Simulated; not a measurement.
# Ga2O3: P on a Ga site, part 2 of 4

Aim: put P on a Ga site into a supercell of Ga2O3, relax it, and see where its spin, its levels and any extra charge sit.

DFT PBE, scalar-relativistic, plane waves, PAW.

### 3 Relaxing the defect cell


The input, input.yaml:

```yaml
crystal:
  lattice:
    - [-4.997398, -2.885249, 4.48355]
    - [4.997398, -2.885249, 4.48355]
    - [0.0, 5.770499, 4.48355]
  atoms:
    - { symbol: P, position: [0.8608808551, 0.3641288538, 0.353285962], spin: 0.5 }
    - { symbol: Ga, position: [0.355586, 0.855586, 0.355586] }
    - { symbol: Ga, position: [0.355586, 0.355586, 0.855586] }
    - { symbol: Ga, position: [0.855586, 0.855586, 0.855586] }
    - { symbol: Ga, position: [0.6434552386, 0.1441571115, 0.1476371961] }
    - { symbol: Ga, position: [0.144414, 0.644414, 0.144414] }
    - { symbol: Ga, position: [0.144414, 0.144414, 0.644414] }
    - { symbol: Ga, position: [0.644414, 0.644414, 0.644414] }
    - { symbol: Ga, position: [0.1463665285, 0.1390601059, 0.1465497265] }
    - { symbol: Ga, position: [0.6420863655, 0.6401900935, 0.14294781] }
    - { symbol: Ga, position: [0.6419767044, 0.1435155416, 0.6428314732] }
    - { symbol: Ga, position: [0.144414, 0.644414, 0.644414] }
    - { symbol: Ga, position: [0.355586, 0.355586, 0.355586] }
    - { symbol: Ga, position: [0.855586, 0.855586, 0.355586] }
    - { symbol: Ga, position: [0.855586, 0.355586, 0.855586] }
    - { symbol: Ga, position: [0.355586, 0.855586, 0.855586] }
    - { symbol: O, position: [0.7506177471, 0.4002540346, 0.1003293909] }
    - { symbol: O, position: [0.25, 0.901584, 0.098416] }
    - { symbol: O, position: [0.25, 0.401584, 0.598416] }
    - { symbol: O, position: [0.75, 0.901584, 0.598416] }
    - { symbol: O, position: [0.9024598723, 0.0969755435, 0.2537519167] }
    - { symbol: O, position: [0.401584, 0.598416, 0.25] }
    - { symbol: O, position: [0.401584, 0.098416, 0.75] }
    - { symbol: O, position: [0.901584, 0.598416, 0.75] }
    - { symbol: O, position: [0.6001080188, 0.2502788301, 0.398380573] }
    - { symbol: O, position: [0.098416, 0.75, 0.401584] }
    - { symbol: O, position: [0.098416, 0.25, 0.901584] }
    - { symbol: O, position: [0.598416, 0.75, 0.901584] }
    - { symbol: O, position: [0.25, 0.098416, 0.401584] }
    - { symbol: O, position: [0.7521815347, 0.5925680052, 0.403350171], spin: 0.5 }
    - { symbol: O, position: [0.75, 0.098416, 0.901584] }
    - { symbol: O, position: [0.25, 0.598416, 0.901584] }
    - { symbol: O, position: [0.401584, 0.25, 0.098416] }
    - { symbol: O, position: [0.901584, 0.75, 0.098416] }
    - { symbol: O, position: [0.9047224544, 0.2538348254, 0.6029187102], spin: 0.5 }
    - { symbol: O, position: [0.401584, 0.75, 0.598416] }
    - { symbol: O, position: [0.0978470237, 0.3952291655, 0.2386476253], spin: 0.5 }
    - { symbol: O, position: [0.598416, 0.901584, 0.25] }
    - { symbol: O, position: [0.598416, 0.401584, 0.75] }
    - { symbol: O, position: [0.098416, 0.901584, 0.75] }
magnetization:
  spin_polarized: true
basis:
  ecutwfc: 420
  fft_grid_basis: typed
kpoints:
  mp_grid: { grid: [3, 3, 3] }
hamiltonian:
  xc: pbe
  pseudopotentials: { kind: paw }
scf:
  occupations: { method: gaussian, width: 0.05 }
output:
  forces: true
  stress: false
  eigenvalues: false
  bader: false
  write_density: false
  volumetric_format: npy
  populations: true
relax:
  adjacent_minimum: "off"
  max_steps: 25
  f_tol: 0.05
```

Command:

```bash
$ dft run input.yaml --threads 4 --pin off --max-ram 10240MiB --backend cpu --events-out ev --progress --plain --runs-dir out
```

The log of the run:

```text
settings of this run that can trade accuracy for cost: output.eigenvalues: false. Do not mix this run's numbers with those of runs without the same settings; the input reference describes each key
Warning: RAYON_NUM_THREADS=4 ignored (pool sized by the plan → 4); use --threads N
Engine: dft, x86_64-unknown-linux-gnu
Pseudopotentials: kind: paw
Pseudopotential: P, paw, valence charge 5, recommended cutoff 420 eV (normal), P.paw
Pseudopotential: Ga, paw, valence charge 13, recommended cutoff 420 eV (normal), Ga.paw
Pseudopotential: O, paw, valence charge 6, recommended cutoff 420 eV (normal), O.paw
Functional definition: PBE
  parameter kappa = 0.804
  parameter beta = 0.06672455060314922
  exchange = pbe_x(kappa = kappa, mu = beta*pi^2/3)
  correlation = pbe_c(beta = beta)
Crystal: 40 atoms, lattice volume = 387.883 Å³
Basis set: ecut = 420 eV, 7599 PW (Γ), exchange–correlation on 100×100×100 points (8 copies of the dense FFT grid, shifted against one another)
Bands: 213, of which v1, the nominal top of the filled ones, is band 172 counted from 1 (171 counted from 0)
Symmetry: 1 space group operations
Space group: P1 (ITA 1), of the structure as read, at distance tolerance 7.3e-5 Å
Magnetic group: BNS 1.1 (UNI 1), of the structure as read, at distance tolerance 7.3e-5 Å
k-points: 14 of 27 (time reversal used)
Non-local potential: P, projectors of the file, l = 0: 2, l = 1: 2, l = 2: 2
Non-local potential: Ga, projectors of the file, l = 0: 2, l = 1: 2, l = 2: 3, l = 3: 1
Non-local potential: O, projectors of the file, l = 0: 2, l = 1: 2, l = 2: 1
PAW form: soft (Blöchl's): semilocal exchange-correlation on the pseudo side does not see the compensation charge
PAW one-centre angular grid: P, 110 points (default); XC on 64 Gauss nodes
PAW one-centre angular grid: Ga, 590 points (default); XC on 64 Gauss nodes
PAW one-centre angular grid: O, 110 points (default); XC on 64 Gauss nodes
Initial density: superposition of atomic densities (chi_scale 0.1, normalization cell, long waves kept (reshape's long-wave potential 0.25 eV rms))
Starting moments: Σ|m| = 2 μB on 4 of 40 sites
Initial wavefunctions: pseudopotential atomic-orbital guess
Functional: x = pbe(κ = 0.804, μ = 0.2195149727645171), c = pbe(β = 0.06672455060314922)
SCF iter   1: F=—  HF=-71137.353895 eV  |F-HF|=—  |Δ(HF+E_count)|=         —  Δρ=5.83e-2 (↑5.83e-2 ↓5.79e-2)  dr2=3.07e1  dr2_m=4.90e-1  M=0.000 μB ∫|m|=0.567 μB  β_m=0.30  ethr=3.10e-3  ⟨swp⟩=5.9  Hψ=21787  notcnv=0  defer=38
preconditioner: auto → Resta (q_TF=auto, 2.674 Å⁻¹)  ε∞=4.4  [insulator: Δε(μ)=0.238 eV  Ē_g=19.058 eV  σ=0.050 eV  W_gap=1.00  n_scr=122 (ndim 8)  ℏωp=35.0 eV  f_vac=0.000  D(μ)=0.01/eV (n_scr^D=0)  ε∞_Penn≈4.4]
spin=Collinear: Resta preconditioning applied to the charge; magnetization (m = ρ↑ − ρ↓) channel mixes plain (no charge-response kernel on spin).
SCF iter   2: F=—  HF=-71131.304988 eV  |F-HF|=—  |Δ(HF+E_count)|=    6.05e0  Δρ=3.81e-2 (↑3.76e-2 ↓3.81e-2)  dr2=1.13e1  dr2_m=2.89e-1  M=0.000 μB ∫|m|=0.379 μB  β_m=0.30  ethr=3.10e-3  ⟨swp⟩=3.0  Hψ=11692  notcnv=0  defer=961
SCF iter   3: F=—  HF=-71127.877675 eV  |F-HF|=—  |Δ(HF+E_count)|=    3.43e0  Δρ=1.40e-2 (↑1.40e-2 ↓1.38e-2)  dr2=1.09e0  dr2_m=1.66e-1  M=0.000 μB ∫|m|=0.273 μB  β_m=0.30  ethr=3.10e-3  ⟨swp⟩=3.5  Hψ=11760  notcnv=0  defer=966
SCF iter   4: F=—  HF=-71127.471093 eV  |F-HF|=—  |Δ(HF+E_count)|=   4.07e-1  Δρ=6.75e-3 (↑6.75e-3 ↓6.25e-3)  dr2=1.71e-1  dr2_m=9.34e-2  M=0.000 μB ∫|m|=0.212 μB  β_m=0.30  ethr=3.18e-4  ⟨swp⟩=4.0  Hψ=10882  notcnv=0  defer=984
SCF iter   5: F=—  HF=-71127.538864 eV  |F-HF|=—  |Δ(HF+E_count)|=   6.78e-2  Δρ=4.55e-3 (↑4.34e-3 ↓4.55e-3)  dr2=4.39e-2  dr2_m=5.29e-2  M=0.000 μB ∫|m|=0.166 μB  β_m=0.30  ethr=4.96e-5  ⟨swp⟩=2.3  Hψ=9298  notcnv=0  defer=984
SCF iter   6: F=—  HF=-71127.578270 eV  |F-HF|=—  |Δ(HF+E_count)|=   3.94e-2  Δρ=3.17e-3 (↑2.90e-3 ↓3.17e-3)  dr2=8.65e-3  dr2_m=3.02e-2  M=0.000 μB ∫|m|=0.130 μB  β_m=0.30  ethr=1.28e-5  ⟨swp⟩=2.0  Hψ=9815  notcnv=0  defer=984
SCF iter   7: F=—  HF=-71127.587681 eV  |F-HF|=—  |Δ(HF+E_count)|=   9.41e-3  Δρ=2.25e-3 (↑2.25e-3 ↓2.20e-3)  dr2=1.41e-3  dr2_m=1.74e-2  M=0.000 μB ∫|m|=0.102 μB  β_m=0.30  ethr=2.51e-6  ⟨swp⟩=2.0  Hψ=9884  notcnv=0  defer=984
Mixer restart at iter 7: flushing history
spin-set hold released at iteration 7 (site moments contracting): the magnetisation degrees of freedom join the quasi-Newton model from the next iteration; the mixer history was flushed
SCF iter   8: F=—  HF=-71127.591771 eV  |F-HF|=—  |Δ(HF+E_count)|=   4.09e-3  Δρ=1.71e-3 (↑1.71e-3 ↓1.68e-3)  dr2=6.99e-4  dr2_m=1.01e-2  M=0.000 μB ∫|m|=0.081 μB  β_m=0.65  ethr=4.09e-7  ⟨swp⟩=2.0  Hψ=7896  notcnv=0  defer=984
SCF iter   9: F=—  HF=-71127.597509 eV  |F-HF|=—  |Δ(HF+E_count)|=   5.74e-3  Δρ=1.31e-4 (↑1.31e-4 ↓1.04e-4)  dr2=4.23e-5  dr2_m=3.98e-5  M=0.000 μB ∫|m|=0.010 μB  β_m=0.82  ethr=2.03e-7  ⟨swp⟩=3.0  Hψ=11179  notcnv=0  defer=984
SCF iter  10: F=—  HF=-71127.597568 eV  |F-HF|=—  |Δ(HF+E_count)|=   5.84e-5  Δρ=6.11e-5 (↑3.38e-5 ↓6.11e-5)  dr2=2.36e-5  dr2_m=2.41e-6  M=0.000 μB ∫|m|=0.003 μB  β_m=0.79  ethr=1.23e-8  ⟨swp⟩=4.0  Hψ=16352  notcnv=0
SCF iter  11: F=—  HF=-71127.597570 eV  |F-HF|=—  |Δ(HF+E_count)|=   2.55e-6  Δρ=3.07e-5 (↑3.07e-5 ↓1.82e-5)  dr2=7.32e-6  dr2_m=3.92e-7  M=0.000 μB ∫|m|=0.001 μB  β_m=0.73  ethr=6.86e-9  ⟨swp⟩=3.4  Hψ=14687  notcnv=0
SCF iter  12: F=-71127.597570 eV  HF=-71127.597570 eV  |F-HF|=1.55e-7  |Δ(HF+E_count)|=   3.67e-7  Δρ=1.08e-5 (↑1.08e-5 ↓8.09e-6)  dr2=1.04e-6  dr2_m=7.91e-8  M=0.000 μB ∫|m|=0.001 μB  ethr=2.13e-9  ⟨swp⟩=2.5  Hψ=10948  notcnv=0
WARN: the starting moments were not kept: the SCF closed with an absolute magnetisation of 5.0e-4 μB, where they sum to 2 μB in size (4 sites). That is at most 0.1 of that sum. Measured as dr2_m measures the in/out step, that magnetisation stands 3.2e-8 eV from none, at or under the dr2_threshold of 6.3e-5 eV: it is no larger than a step whose dr2_m would equal this threshold. The system may hold no moment; this SCF shows only that its start led to no more than that. To try another start: raise the starting moments (crystal.atoms[].spin, magnetization.per_species, magnetization.initial_magnetization, or on a non-collinear deck that types none of these the spinor_matrix: blocks that start its atoms; where the total moment is fixed, keep their sum and leave initial_magnetization as it is; typed ones take the place of any that the run laid by itself, positive ones on a crystal's lanthanoids without a Hubbard term where scf.initial_density.shell_occupations: [] is typed) or, if the notice of its spin-set hold's release reads "site moments contracting" or "site moments show no strong build", lengthen the hold (scf.mixing.spin_hold: { on: { confirm: 4 } }). Each may lead to a state that holds a moment. A second SCF, from the converged charge density, with the starting moments and any scf.initial_density.shell_occupations laid on it anew, would have followed, and was not run: the deck does not ask for one (magnetization.retry_lost_moments is false, the default). To let it run, set magnetization.retry_lost_moments: true and run the deck again, where that key's refused combinations let it; where memory then withholds it, that run's warning says so.
SCF 1 converged in 12 iterations: F = -71127.597570 eV  dr2 = 1.04e-6
relax step   1: F+E_penalty+E_count = -71127.59757032 eV  Δ(F+E_penalty+E_count) = +0.000e0 eV  max|allowed force component| = 1.139e0 eV/Å  Δτ_max = 0.0000 Å  (12 SCF iters, dr2 threshold 6.25e-5 eV, accepted)
[... 13 lines left out ...]
relax step   2: F+E_penalty+E_count = -71127.76722481 eV  Δ(F+E_penalty+E_count) = -1.697e-1 eV  max|allowed force component| = 5.533e-1 eV/Å  Δτ_max = 0.0571 Å  (5 SCF iters, dr2 threshold 8.11e-5 eV, accepted)
[... 37 lines left out ...]
relax step   5: F+E_penalty+E_count = -71128.13124199 eV  Δ(F+E_penalty+E_count) = -5.407e-4 eV  max|allowed force component| = 8.499e-1 eV/Å  Δτ_max = 0.0877 Å  (7 SCF iters, dr2 threshold 3.20e-5 eV, accepted)
[... 22 lines left out ...]
relax step   7: F+E_penalty+E_count = -71128.21681488 eV  Δ(F+E_penalty+E_count) = -2.859e-3 eV  max|allowed force component| = 3.418e-2 eV/Å  Δτ_max = 0.0177 Å  (7 SCF iters, accepted)
SCF converged after 7 iterations
Magnetization: 0.0000 μB (172.0000 up, 172.0000 down)
Absolute magnetization: 0.0000 μB (∫|ρ↑−ρ↓|, with the PAW one-centre terms)
Spin contamination: 0.0000 ħ² per cell (⟨S²⟩ above its minimum at these occupations)
Per-site moments (μB) at R_I (Å): [(7.706977250758336e-8, 0.705766739133797), (1.8886962637296786e-9, 0.7913337924410145), (6.171315602442736e-10, 0.7913530554246628), (1.0219810457003122e-9, 0.7913389612113434), (-1.271404109749677e-9, 0.817326823425687), (4.668605635675814e-9, 0.7934679996848946), (8.07510111163382e-10, 0.7936115466545852), (3.063311593692621e-10, 0.7934696399028517), (2.8352746605533903e-10, 0.7712695854705623), (3.281572492496395e-9, 0.7712878159128701), (-2.950864847312977e-10, 0.7712407092907885), (-7.461527349872147e-10, 0.7932184273090336), (-1.3209147845649088e-10, 0.7641038075647992), (-5.255200335237041e-10, 0.7640824351948678), (7.026287409861197e-10, 0.7642289129961854), (-4.256494087606688e-14, 0.7895984180811422), (-1.040887080374876e-8, 0.7642289129961854), (-1.1439309900810212e-9, 0.7895984180811422), (1.7001569026381605e-9, 0.7933288796781334), (-2.5785061687042722e-8, 0.7932222641863883), (8.786232486209325e-8, 0.7640824351948678), (-1.2654713907966565e-8, 0.7931502788224368), (-1.0305123727979914e-9, 0.7896378537631893), (1.2944554105623958e-8, 0.7932184273090336), (5.103780236985073e-8, 0.7641038075647992), (3.753549750869743e-9, 0.7932849414087577), (1.4931786528711604e-9, 0.7932376487034263), (1.6265666881811856e-9, 0.7896161482701057), (-1.3639010581289587e-8, 0.7936115466545852), (-2.1395643600093026e-7, 0.705766739133797), (-7.65694678629227e-9, 0.7913389612113434), (-7.927195553404156e-10, 0.7931316920886081), (-2.7991937698721276e-8, 0.7913530554246628), (-9.371992427257653e-9, 0.7934679996848946), (-6.263697534800458e-8, 0.7061326101857105), (-3.613983810492902e-9, 0.7931043275108148), (-1.5386301980833105e-7, 0.7057701726014431), (-3.4937381092907976e-8, 0.7913337924410145), (6.373290016341336e-10, 0.7934696399028517), (-1.8662212064585226e-9, 0.7931095020439137)]
Free energy (F): -71128.216815 eV
Harris-Foulkes:  -71128.216815 eV  (|F-HF|=8.93e-9)
Internal energy: -71128.216815 eV  (E = F + TS)
E sigma→0 (E₀):  -71128.216815 eV
Fermi energy:    12.090072 eV
--- Per-component energies (eV) ---
  E_band       = 32.532580
  E_kinetic    = 6058.354882
  E_local      = -33120.968300  (includes V_loc(G=0)·N_el)
  E_nonlocal   = 7695.184279
  E_hartree    = 14937.139903
  E_xc         = -2849.977183
  E_vxc        = -3174.895985  (∫ρ·V_xc dr)
  E_paw        = -34354.927929  (= ΣΔE_a)
  E_vpaw       = -7299.477397  (= ΣTr[D̂ρ^β])
  E_aug_tail   = 0.057676  (compensation charges beyond the density's cutoff)
  E_ewald      = -29493.080142
  E_smearing   = -0.000000  (= −TS)
  E_closure    = -0.000000  (closes the sum)
  Σ components = -71128.216815   (vs F -71128.216815, Δ=0.00e0)
--- Forces (eV/Å), atoms counted from 1 ---
  atom   1  P     -0.00203760     0.00605720    -0.03417816
  atom   2  Ga     0.00748301     0.00140436     0.00050906
  atom   3  Ga    -0.00167331    -0.00718608     0.00169317
  atom   4  Ga    -0.00575297     0.00411837    -0.00077918
  atom   5  Ga    -0.00078757    -0.00123052     0.02152211
  atom   6  Ga     0.00041496     0.00659055     0.00780510
  atom   7  Ga     0.00641812    -0.00679522     0.00518088
  atom   8  Ga    -0.00482020    -0.00185188     0.00871869
  atom   9  Ga     0.00650543     0.00658693    -0.00243995
  atom  10  Ga    -0.00972469     0.00261926    -0.00367376
  atom  11  Ga     0.00209887    -0.00942865    -0.00264000
  atom  12  Ga    -0.00012805    -0.00062152    -0.01497289
  atom  13  Ga     0.00475734     0.00764973     0.00224107
  atom  14  Ga    -0.00668022     0.00033335     0.00404737
  atom  15  Ga     0.00451512    -0.00216915     0.00470074
  atom  16  Ga    -0.00086140    -0.00151563    -0.00733731
  atom  17  O     -0.00126785     0.00440204    -0.01272963
  atom  18  O     -0.00515082    -0.00094742    -0.00211236
  atom  19  O      0.00290001     0.00308347     0.00015230
  atom  20  O     -0.00058854     0.00129300     0.00237263
  atom  21  O      0.00772684    -0.00133365    -0.00587485
  atom  22  O      0.00082847    -0.00102255     0.00375064
  atom  23  O      0.00157895     0.00266873    -0.00273040
  atom  24  O      0.00101221    -0.00284675    -0.00335811
  atom  25  O     -0.00251948    -0.00576432    -0.00839940
  atom  26  O     -0.00381919     0.00102912    -0.00112774
  atom  27  O     -0.00129003    -0.00445238     0.00403223
  atom  28  O      0.00073698    -0.00138051    -0.00177576
  atom  29  O      0.00208517    -0.00238858     0.00271564
  atom  30  O      0.00156012    -0.00658638     0.01327598
  atom  31  O     -0.00360454    -0.00316359     0.00009290
  atom  32  O      0.00532272     0.00172606    -0.00094457
  atom  33  O      0.00489917     0.00079502    -0.00089315
  atom  34  O      0.00064498     0.00389547    -0.00020268
  atom  35  O      0.00578570     0.00310207     0.01219636
  atom  36  O     -0.00321153     0.00177347    -0.00015850
  atom  37  O     -0.00814997     0.00256172     0.01230313
  atom  38  O      0.00169965     0.00123500     0.00100029
  atom  39  O     -0.00354253     0.00138941    -0.00035245
  atom  40  O     -0.00337439    -0.00359424    -0.00164715
  max |Σ_I F_I| component: 3.53e-5 eV/Å
--- Relaxed structure (7 steps of the walk, 7 accepted, 0 SCFs on fresh bases) ---
  F+E_penalty+E_count = -71128.21681488 eV   max|allowed force component| = 3.418e-2 eV/Å
  atoms:
    - { symbol: P, position: [0.8721224054569771, 0.37156652424612835, 0.3717755472548504] }
    - { symbol: Ga, position: [0.3596707255092908, 0.8597588466099859, 0.3578444626326942] }
    - { symbol: Ga, position: [0.36033332925054995, 0.3575527460662018, 0.8593808263428532] }
    - { symbol: Ga, position: [0.8581322383631316, 0.8591705327460281, 0.8600599271368706] }
    - { symbol: Ga, position: [0.6518051092066119, 0.1512326812162566, 0.15150373135820244] }
    - { symbol: Ga, position: [0.14862345582547665, 0.6493139436768204, 0.14680788458618665] }
    - { symbol: Ga, position: [0.14987447323181327, 0.14657723597651398, 0.6483566420215481] }
    - { symbol: Ga, position: [0.6471366096283225, 0.6480922657084153, 0.6495554529161319] }
    - { symbol: Ga, position: [0.141639191074968, 0.13666000844146514, 0.14140599416885155] }
    - { symbol: Ga, position: [0.6416601687215786, 0.6411179712833883, 0.13688904524256634] }
    - { symbol: Ga, position: [0.637249353419435, 0.14112832967784783, 0.6413683425307148] }
    - { symbol: Ga, position: [0.1455934466318063, 0.6450213868092411, 0.6452925612499317] }
    - { symbol: Ga, position: [0.3555157257574007, 0.35250375659581756, 0.35966043993958413] }
    - { symbol: Ga, position: [0.8599727803227155, 0.854895474415455, 0.3527762995271119] }
    - { symbol: Ga, position: [0.8531003055313708, 0.3594441440223284, 0.8551390875027437] }
    - { symbol: Ga, position: [0.3563157337685397, 0.8557944376895319, 0.8560557119760789] }
    - { symbol: O, position: [0.7219322129617292, 0.4036239222916903, 0.07500749627455477] }
    - { symbol: O, position: [0.2545369824395504, 0.8971449017324362, 0.0989301502237312] }
    - { symbol: O, position: [0.25229526107805716, 0.4028599244545953, 0.6025226930864607] }
    - { symbol: O, position: [0.7553148844764185, 0.9037216129838042, 0.5942569354700793] }
    - { symbol: O, position: [0.904136359170417, 0.07460717248770965, 0.2214150908566987] }
    - { symbol: O, position: [0.4042642158566455, 0.5939705296818415, 0.25498516568638563] }
    - { symbol: O, position: [0.39770809070784363, 0.09866794165982928, 0.7542585079890495] }
    - { symbol: O, position: [0.9034605940488192, 0.6023297820753268, 0.7520079038009143] }
    - { symbol: O, position: [0.5752299852515179, 0.22115134342246567, 0.4038692434977424] }
    - { symbol: O, position: [0.10283975342719665, 0.7517265299915659, 0.40314497420742573] }
    - { symbol: O, position: [0.09455288740166157, 0.25473926057601154, 0.9040342861121249] }
    - { symbol: O, position: [0.5992076073370542, 0.754029700997694, 0.8973774183187111] }
    - { symbol: O, position: [0.23589018955639357, 0.09658919272064065, 0.40112353697754133] }
    - { symbol: O, position: [0.7741900268754093, 0.5850800994669472, 0.4132866869399191] }
    - { symbol: O, position: [0.7476092328221262, 0.10147748119881683, 0.8905934099361343] }
    - { symbol: O, position: [0.2525094734224368, 0.598653287639037, 0.9047137443128512] }
    - { symbol: O, position: [0.39094624062657124, 0.24708618042062488, 0.10170192799524697] }
    - { symbol: O, position: [0.9014506787446309, 0.7353870287631554, 0.0968461929468098] }
    - { symbol: O, position: [0.9136029677052417, 0.2736165494668608, 0.5854248094310832] }
    - { symbol: O, position: [0.4050018306542428, 0.7519178371157322, 0.5989288529386535] }
    - { symbol: O, position: [0.08564641106867049, 0.41306453543264754, 0.27385889792088053] }
    - { symbol: O, position: [0.6020058110040607, 0.8902464609286402, 0.24737890699969906] }
    - { symbol: O, position: [0.5971690241004984, 0.40092327940764433, 0.7356392171030738] }
    - { symbol: O, position: [0.09921457066282141, 0.9045052705028593, 0.7522105494873104] }
--- Löwdin populations: 40 sites ---
  site symbol       q [e]    m [muB]
     0      P      3.6453     0.0000
     1     Ga     11.9814     0.0000
     2     Ga     11.9815     0.0000
     3     Ga     11.9814     0.0000
     4     Ga     11.9993     0.0000
     5     Ga     11.9898     0.0000
     6     Ga     11.9898     0.0000
     7     Ga     11.9898     0.0000
     8     Ga     11.9927     0.0000
     9     Ga     11.9926     0.0000
    10     Ga     11.9926    -0.0000
    11     Ga     11.9848    -0.0000
    12     Ga     11.9983     0.0000
    13     Ga     11.9983     0.0000
    14     Ga     11.9983     0.0000
    15     Ga     11.9783    -0.0000
    16      O      6.6527    -0.0000
    17      O      6.6393     0.0000
    18      O      6.6413     0.0000
    19      O      6.6408    -0.0000
    20      O      6.6527     0.0000
    21      O      6.6408    -0.0000
    22      O      6.6393     0.0000
    23      O      6.6413     0.0000
    24      O      6.6527     0.0000
    25      O      6.6413     0.0000
    26      O      6.6408     0.0000
    27      O      6.6393     0.0000
    28      O      6.6399    -0.0000
    29      O      6.6299    -0.0000
    30      O      6.6330    -0.0000
    31      O      6.6370    -0.0000
    32      O      6.6330    -0.0000
    33      O      6.6399    -0.0000
    34      O      6.6299    -0.0000
    35      O      6.6370    -0.0000
    36      O      6.6299    -0.0000
    37      O      6.6330    -0.0000
    38      O      6.6399     0.0000
    39      O      6.6370    -0.0000
  spilling = 0.003385 (of n_electrons = 344.000000)
settings of this run that can trade accuracy for cost: output.eigenvalues: false. Do not mix this run's numbers with those of runs without the same settings; the input reference describes each key
```

Wall time 5.6 min (4 threads of Intel Xeon Platinum 8488C (Sapphire Rapids), shared host); peak memory 2.9 GiB.

| step | energy from step 1 (eV) | largest force component (eV/Å) |
| --- | --- | --- |
| 1 | 0.000 | 1.139 |
| 2 | -0.170 | 0.553 |
| 3 | -0.379 | 0.752 |
| 4 | -0.533 | 0.367 |
| 5 | -0.534 | 0.850 |
| 6 | -0.616 | 0.124 |
| 7 | -0.619 | 0.034 |

(Continued in part 3 of 4.)
